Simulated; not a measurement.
# K2NaBiF6: normal modes, part 3 of 3

This session takes K2NaBiF6 and sets out to relax the cell and compute the harmonic modes.

DFT PBEsol, scalar-relativistic, plane waves, PAW. Earlier steps stand in the parts before.

## 4. Zero of the scan

The input, input.yaml:

```yaml
crystal:
  lattice:
    - [0.0, 4.4683914664, 4.4683914664]
    - [4.4683914664, 0.0, 4.4683914664]
    - [4.4683914664, 4.4683914664, 0.0]
  atoms:
    - { symbol: K, position: [0.75, 0.75, 0.75] }
    - { symbol: K, position: [0.25, 0.25, 0.25] }
    - { symbol: Na, position: [0.5, 0.5, 0.5] }
    - { symbol: Bi, position: [0.0, 0.0, 0.0] }
    - { symbol: F, position: [0.7495315411, 0.2504684589, 0.2504684589] }
    - { symbol: F, position: [0.2504684589, 0.2504684589, 0.7495315411] }
    - { symbol: F, position: [0.2504684589, 0.7495315411, 0.7495315411] }
    - { symbol: F, position: [0.2504684589, 0.7495315411, 0.2504684589] }
    - { symbol: F, position: [0.7495315411, 0.2504684589, 0.7495315411] }
    - { symbol: F, position: [0.7495315411, 0.7495315411, 0.2504684589] }
basis:
  ecutwfc: 420
kpoints:
  mp_grid: { grid: [6, 6, 6] }
hamiltonian:
  xc: pbesol
scf:
  occupations: { method: gaussian, width: 0.05 }
output:
  forces: true
  stress: true
  eigenvalues: true
```

Started as:

```sh
$ dft run input.yaml --threads 2 --pin off --max-ram 5120MiB --backend cpu --events-out ev --progress --plain --runs-dir out
```

What it wrote:

```text
Warning: RAYON_NUM_THREADS=2 ignored (pool sized by the plan → 2); use --threads N
Engine: dft, aarch64-unknown-linux-gnu
Pseudopotentials: kind: paw
Pseudopotential: K, paw, valence charge 9, recommended cutoff 420 eV (normal), K.paw
Pseudopotential: Na, paw, valence charge 9, recommended cutoff 420 eV (normal), Na.paw
Pseudopotential: Bi, paw, valence charge 15, recommended cutoff 420 eV (normal), Bi.paw
Pseudopotential: F, paw, valence charge 7, recommended cutoff 420 eV (normal), F.paw
Functional definition: PBEsol
  exchange = pbesol_x
  correlation = pbesol_c
Crystal: 10 atoms, lattice volume = 178.436 Å³
Basis set: ecut = 420 eV, 3479 PW (Γ), exchange–correlation on 90×90×90 points (8 copies of the dense FFT grid, shifted against one another)
Bands: 52, of which v1, the nominal top of the filled ones, is band 42 counted from 1 (41 counted from 0)
Symmetry: 48 space group operations
Space group: Fm-3m (ITA 225), of the structure as read, at distance tolerance 5.6e-5 Å
k-points: 16 of 216
Non-local potential: K, projectors of the file, l = 0: 3, l = 1: 2, l = 2: 2
Non-local potential: Na, projectors of the file, l = 0: 3, l = 1: 2, l = 2: 1
Non-local potential: Bi, projectors of the file, l = 0: 2, l = 1: 2, l = 2: 2, l = 3: 2
Non-local potential: F, projectors of the file, l = 0: 2, l = 1: 2, l = 2: 1
PAW form: soft (Blöchl's): semilocal exchange-correlation on the pseudo side does not see the compensation charge
PAW frozen core: K, regenerated for the run's functional, and the local potential with it (the file was generated under x = pbe(κ = 0.804, μ = 0.2195149727645171), c = pbe(β = 0.06672455060314922))
PAW frozen core: Na, regenerated for the run's functional, and the local potential with it (the file was generated under x = pbe(κ = 0.804, μ = 0.2195149727645171), c = pbe(β = 0.06672455060314922))
PAW frozen core: Bi, regenerated for the run's functional, and the local potential with it (the file was generated under x = pbe(κ = 0.804, μ = 0.2195149727645171), c = pbe(β = 0.06672455060314922))
PAW frozen core: F, regenerated for the run's functional, and the local potential with it (the file was generated under x = pbe(κ = 0.804, μ = 0.2195149727645171), c = pbe(β = 0.06672455060314922))
PAW one-centre angular grid: K, 110 points (default); XC on 64 Gauss nodes
PAW one-centre angular grid: Na, 110 points (default); XC on 64 Gauss nodes
PAW one-centre angular grid: Bi, 590 points (default); XC on 64 Gauss nodes
PAW one-centre angular grid: F, 110 points (default); XC on 64 Gauss nodes
Initial density: superposition of atomic densities (neutral atoms: chi_scale 0, normalization atom), corrected by the library's trained network
Initial wavefunctions: pseudopotential atomic-orbital guess
Functional: x = pbesol(κ = 0.804, μ = 0.12345679012345678), c = pbesol(β = 0.046)
SCF iter   1: F=—  HF=-21561.887636 eV  |F-HF|=—  |Δ(HF+E_count)|=         —  Δρ=1.18e-2  dr2=1.69e-1  ethr=1.77e-3  ⟨swp⟩=8.5  Hψ=3949  notcnv=0  defer=17
preconditioner: auto → Resta (q_TF=auto, 2.406 Å⁻¹)  ε∞=2.8  [insulator: Δε(μ)=4.632 eV  Ē_g=18.120 eV  σ=0.050 eV  W_gap=1.00  n_scr=50 (ndim 8)  ℏωp=24.6 eV  f_vac=0.134  D(μ)=0.00/eV (n_scr^D=0)  ε∞_Penn≈2.8]
SCF iter   2: F=—  HF=-21561.843148 eV  |F-HF|=—  |Δ(HF+E_count)|=   4.45e-2  Δρ=3.23e-3  dr2=8.39e-3  ethr=2.01e-4  ⟨swp⟩=2.3  Hψ=1637  notcnv=0  defer=69
SCF iter   3: F=—  HF=-21561.840923 eV  |F-HF|=—  |Δ(HF+E_count)|=   2.22e-3  Δρ=6.44e-4  dr2=5.39e-4  ethr=9.98e-6  ⟨swp⟩=2.0  Hψ=1255  notcnv=0  defer=53
automatic band count: iteration 3 solves 51 bands in place of 52: the levels show a gap, and the empty bands left out lie too high to hold charge; the band table lists the bands solved (type scf.n_extra_bands for more)
SCF iter   4: F=—  HF=-21561.840978 eV  |F-HF|=—  |Δ(HF+E_count)|=   5.57e-5  Δρ=1.27e-4  dr2=1.87e-5  ethr=6.41e-7  ⟨swp⟩=2.9  Hψ=1678  notcnv=0  defer=53
SCF iter   5: F=—  HF=-21561.841107 eV  |F-HF|=—  |Δ(HF+E_count)|=   1.29e-4  Δρ=2.50e-5  dr2=8.61e-7  ethr=2.23e-8  ⟨swp⟩=2.0  Hψ=1432  notcnv=0  defer=53
SCF iter   6: F=-21561.841109 eV  HF=-21561.841109 eV  |F-HF|=1.34e-7  |Δ(HF+E_count)|=   1.55e-6  Δρ=6.55e-6  dr2=6.23e-8  ethr=1.19e-10  ⟨swp⟩=11.4  Hψ=4066  notcnv=0
SCF 1 converged in 6 iterations: F = -21561.841109 eV  dr2 = 6.23e-8
SCF converged after 6 iterations
Free energy (F): -21561.841109 eV
Harris-Foulkes:  -21561.841109 eV  (|F-HF|=1.34e-7)
Internal energy: -21561.841109 eV  (E = F + TS)
E sigma→0 (E₀):  -21561.841109 eV
Fermi energy:    5.434610 eV
--- Per-component energies (eV) ---
  E_band       = -785.624907
  E_kinetic    = 2165.967905
  E_local      = -7955.351884  (includes V_loc(G=0)·N_el)
  E_nonlocal   = 1153.028127
  E_hartree    = 2880.776112
  E_xc         = -930.462228
  E_vxc        = -1132.940840  (∫ρ·V_xc dr)
  E_paw        = -13446.598563  (= ΣΔE_a)
  E_vpaw       = -777.905440  (= ΣTr[D̂ρ^β])
  E_aug_tail   = 0.011655  (compensation charges beyond the density's cutoff)
  E_ewald      = -5429.827105
  E_core_change = 0.614872  (= ΣΔE_core)
  E_smearing   = -0.000000  (= −TS)
  E_closure    = -0.000000  (closes the sum)
  Σ components = -21561.841109   (vs F -21561.841109, Δ=0.00e0)
--- Forces (eV/Å), atoms counted from 1 ---
  atom   1  K      0.00000000    -0.00000000    -0.00000000
  atom   2  K      0.00000000    -0.00000000     0.00000000
  atom   3  Na     0.00000000    -0.00000000    -0.00000000
  atom   4  Bi    -0.00000000     0.00000000    -0.00000000
  atom   5  F     -0.00061967    -0.00000000     0.00000000
  atom   6  F     -0.00000000    -0.00000000    -0.00061967
  atom   7  F      0.00061967     0.00000000     0.00000000
  atom   8  F      0.00000000    -0.00061967     0.00000000
  atom   9  F     -0.00000000     0.00061967    -0.00000000
  atom  10  F      0.00000000     0.00000000     0.00061967
  max |Σ_I F_I| component: 1.84e-18 eV/Å
--- Stress (GPa, compression-positive) ---
       -0.016468       0.000000       0.000000
       -0.000000      -0.016468      -0.000000
        0.000000       0.000000      -0.016468
  P = ⅓ Tr σ = -0.0165 GPa (-0.165 kbar)
--- Band table (eV; the first three rows and the last of 16) ---
  k-point 0: bands = ["-44.6754", "-25.1296", "-25.1195", "-18.9824", "-18.9824", "-18.2580", "-18.1463", "-18.1463", "-18.1463", "-18.0375", "-18.0375", "-18.0375", "-16.8904", "-16.8904", "-16.6503", "-16.6503", "-16.6503", "-8.7053", "-8.7053", "-8.7053", "-8.6546", "-8.6546", "-8.6546", "-6.0990", "-1.0717", "-1.0717", "-1.0717", "0.1205", "0.1205", "0.1205", "0.6541", "0.6541", "0.8012", "0.8012", "0.8012", "0.8551", "0.8551", "0.8551", "1.1975", "1.1975", "1.1975", "2.3267", "8.3202", "8.3624", "8.3624", "8.3624", "10.5880", "10.5880", "12.2448", "12.3605", "12.3605"]
  k-point 1: bands = ["-44.6754", "-25.1288", "-25.1201", "-18.9913", "-18.9913", "-18.2661", "-18.1463", "-18.1463", "-18.1463", "-18.0259", "-18.0029", "-18.0029", "-16.9796", "-16.9796", "-16.6582", "-16.5872", "-16.5872", "-8.7001", "-8.7001", "-8.6954", "-8.6560", "-8.6560", "-8.6511", "-6.0718", "-1.1446", "-1.0259", "-1.0259", "0.1132", "0.1527", "0.1527", "0.5957", "0.5957", "0.6979", "0.7540", "0.7540", "0.8260", "0.8703", "0.8703", "1.1466", "1.1466", "1.1705", "2.5173", "7.9882", "8.4655", "8.4655", "8.9424", "10.7191", "10.7191", "11.9475", "12.2348", "12.3143"]
  k-point 2: bands = ["-44.6754", "-25.1268", "-25.1217", "-19.0083", "-19.0083", "-18.2805", "-18.1462", "-18.1462", "-18.1461", "-18.0044", "-17.9263", "-17.9263", "-17.1175", "-17.1175", "-16.6741", "-16.5100", "-16.5100", "-8.6871", "-8.6871", "-8.6727", "-8.6615", "-8.6615", "-8.6469", "-6.0162", "-1.2880", "-0.9214", "-0.9214", "0.1208", "0.2358", "0.2358", "0.4263", "0.4775", "0.4775", "0.6295", "0.6295", "0.8934", "0.8951", "0.8951", "1.0549", "1.0549", "1.0988", "2.8362", "7.8451", "8.6746", "8.6746", "9.6392", "11.0804", "11.0804", "11.5941", "12.1456", "12.2325"]
  k-point 15: bands = ["-44.6754", "-25.1248", "-25.1231", "-19.0120", "-18.9965", "-18.2010", "-18.1461", "-18.1461", "-18.1461", "-18.0420", "-18.0412", "-17.9515", "-17.0622", "-16.9403", "-16.6501", "-16.6499", "-16.5495", "-8.6852", "-8.6779", "-8.6771", "-8.6534", "-8.6391", "-8.6342", "-5.9785", "-1.0529", "-0.9492", "-0.8903", "0.0231", "0.1490", "0.1945", "0.4365", "0.5530", "0.5546", "0.6179", "0.6763", "0.7049", "0.7119", "0.7586", "0.7980", "0.9249", "1.1157", "3.0547", "8.3917", "8.6060", "8.6386", "11.0413", "11.0452", "11.2077", "11.5248", "11.6109", "12.1273"]
```

It took 4.3 s on 2 threads of Arm Neoverse V1, shared host; peak memory 0.51 GiB.

Reference values: F = -21561.8411 eV; pressure -0.02 GPa; largest force 0.001 eV/Å; gap on the mesh 4.76 eV.

## 5. Changed: xc_grid 4, scf.algorithm direct_min

input.yaml, as its differences from that of step 4:

```diff
@@ -18,2 +18,3 @@
   ecutwfc: 420
+  xc_grid: 4
 kpoints:
@@ -24,5 +25,6 @@
   occupations: { method: gaussian, width: 0.05 }
+  algorithm: direct_min
 output:
   forces: true
+  eigenvalues: true
   stress: true
-  eigenvalues: true
```

Started as:

```sh
$ dft run input.yaml --threads 2 --pin off --max-ram 5120MiB --backend cpu --events-out ev --progress --plain --runs-dir out
```

What it wrote, shortened:

```text
Warning: RAYON_NUM_THREADS=2 ignored (pool sized by the plan → 2); use --threads N
[...]
[... 5 set-up lines as earlier in the session ...]
[...]
  atom   5  F     -0.00061160    -0.00000000     0.00000000
  atom   6  F     -0.00000000     0.00000000    -0.00061160
  atom   7  F      0.00061160     0.00000000    -0.00000000
  atom   8  F      0.00000000    -0.00061160    -0.00000000
[...]
--- Stress (GPa, compression-positive) ---
       -0.016476       0.000000       0.000000
       -0.000000      -0.016476      -0.000000
        0.000000       0.000000      -0.016476
  P = ⅓ Tr σ = -0.0165 GPa (-0.165 kbar)
--- Band table (eV; the first three rows and the last of 16) ---
[...]
```

Wall time 21 s (2 threads of Arm Neoverse V1, shared host); peak memory 0.88 GiB.

| run | ending | energy change | pressure (GPa) | gap (eV) | force (eV/Å) | cycles | time |
| --- | --- | --- | --- | --- | --- | --- | --- |
| step 4 | converged | 0 | 0.0 | 4.76 | 0.00 | 6 | 4.3 s |
| variant | converged | 0.0 meV/atom | 0.0 | 4.76 | 0.00 | 7 | 21 s |

Changing the numerical grids and solver hardly moves the energy: 0.0 meV/atom. Cost: 7 SCF cycles against 6, 21 s against 4.3 s.

## 6. Normal modes

input.yaml, as its differences from that of step 4:

```diff
@@ -25,4 +25,8 @@
 output:
-  forces: true
-  stress: true
   eigenvalues: true
+phonons:
+  method: fd
+  supercell: [1, 1, 1]
+  amplitude: 0.02
+  eigenvectors: true
+  dielectric: false
```

Started as:

```sh
$ dft run input.yaml --threads 2 --pin off --max-ram 5120MiB --backend cpu --events-out ev --progress --plain --runs-dir out
```

What it wrote, shortened:

```text
Warning: RAYON_NUM_THREADS=2 ignored (pool sized by the plan → 2); use --threads N
[...]
[... 5 set-up lines as earlier in the session ...]
[...]
  Γ frequencies (cm⁻¹): -99.76 -99.76 -99.76 -67.87 -67.87 -67.87 -44.84 -44.84 -44.84 -15.04 -15.04 -15.04 0.00 0.00 0.00 114.33 114.33 114.33 174.85 174.85 174.85 231.86 231.86 231.86 345.12 345.12 345.12 387.02 387.02 481.63
  density of states and harmonic sums: on the 12×12×12 q-mesh, interpolated from the force constants of a 1×1×1 supercell (no non-analytic term)
  largest difference from the sums on the solved wave vectors: F 1.59e0 eV, S 2.18e-3 and C_V 5.92e-4 eV/K
[...]
```

It took 94 s on 2 threads of Arm Neoverse V1, shared host; peak memory 0.78 GiB.

The modes, lowest first (cm⁻¹, without the LO–TO term): 1: 100i, 2: 100i, 3: 100i, 4: 68i, 5: 68i, 6: 68i, 7: 45i, 8: 45i, 9: 45i, 10: 15i, 11: 15i, 12: 15i, 13: 0, 14: 0, 15: 0, 16: 114, 17: 114, 18: 114, 19: 175, 20: 175, 21: 175, 22: 232, 23: 232, 24: 232, 25: 345, 26: 345, 27: 345, 28: 387, 29: 387, 30: 482. Three modes near zero are the rigid translations.

## 7. Outcome

This closing draws on all 3 parts. Changes of volume or cell count from the first structure of part 1.

```
                                                               quantity                                                                      value
                                            relaxed cell (conventional)  a = 8.937 Å, b = 8.937 Å, c = 8.937 Å, α = 90.00°, β = 90.00°, γ = 90.00°
                                                   space group (0.01 Å)                                                            Fm-3m (No. 225)
                                                                 volume                                                              17.84 Å³/atom
formation energy (elements from runs with the same settings, not shown)                                                              -2.61 eV/atom
                                                                  modes                                                   30 from 100i to 482 cm⁻¹
  step 5, run with xc_grid 4, scf.algorithm direct_min (against step 4)                                                               0.0 meV/atom
```

In words: The relaxed volume is 4.7 % smaller than at the start. 12 modes are unstable at this geometry, the strongest at 100i cm⁻¹. Spin-orbit coupling is left out, which matters for the bands of Bi.
